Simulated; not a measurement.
A run of the program:

Contents of input.yaml:

```yaml
crystal:
  lattice:
    - [0.0, 3.23185431, 3.23185431]
    - [3.23185431, 0.0, 3.23185431]
    - [3.23185431, 3.23185431, 0.0]
  atoms:
    - { symbol: Ru, position: [0.0, 0.0, 0.0] }
    - { symbol: Nb, position: [0.5, 0.5, 0.5] }
    - { symbol: Nb, position: [0.75, 0.75, 0.75] }
    - { symbol: Nb, position: [0.25, 0.25, 0.25] }
hamiltonian:
  xc: r2scan
  pseudopotentials: { kind: paw }
kpoints:
  mp_grid: { grid: [4, 4, 4] }
  band_path:
    path:
      - [[0.0, 0.0, 0.0], [0.5, 0.0, 0.5], [0.5, 0.25, 0.75], [0.375, 0.375, 0.75], [0.0, 0.0, 0.0], [0.5, 0.5, 0.5], [0.625, 0.25, 0.625], [0.5, 0.25, 0.75], [0.5, 0.5, 0.5], [0.375, 0.375, 0.75]]
      - [[0.625, 0.25, 0.625], [0.5, 0.0, 0.5]]
    npoints: 14
scf:
  occupations: { method: fermi_dirac, width: 0.05 }
  n_extra_bands: 10
output:
  forces: true
  stress: true
  eigenvalues: true
  fatbands: false
```

Potentials or basis: built-in PAW.

Launch:

```bash
$ dft run input.yaml --threads 2 --pin off --max-ram 5632MiB --backend cpu --events-out ev --progress --plain --runs-dir out
```

Hardware: 2 threads of AMD EPYC 7R43 64-Core Processor (Zen 3), on a shared host.

Estimate the wall time of this run.

Wall time 6.8 s on 2 threads of AMD EPYC 7R43 64-Core Processor (Zen 3) (shared host), peak memory 0.65 GiB. Counts: scf iterations 8, plane waves 1687, k points 8, bands 38.
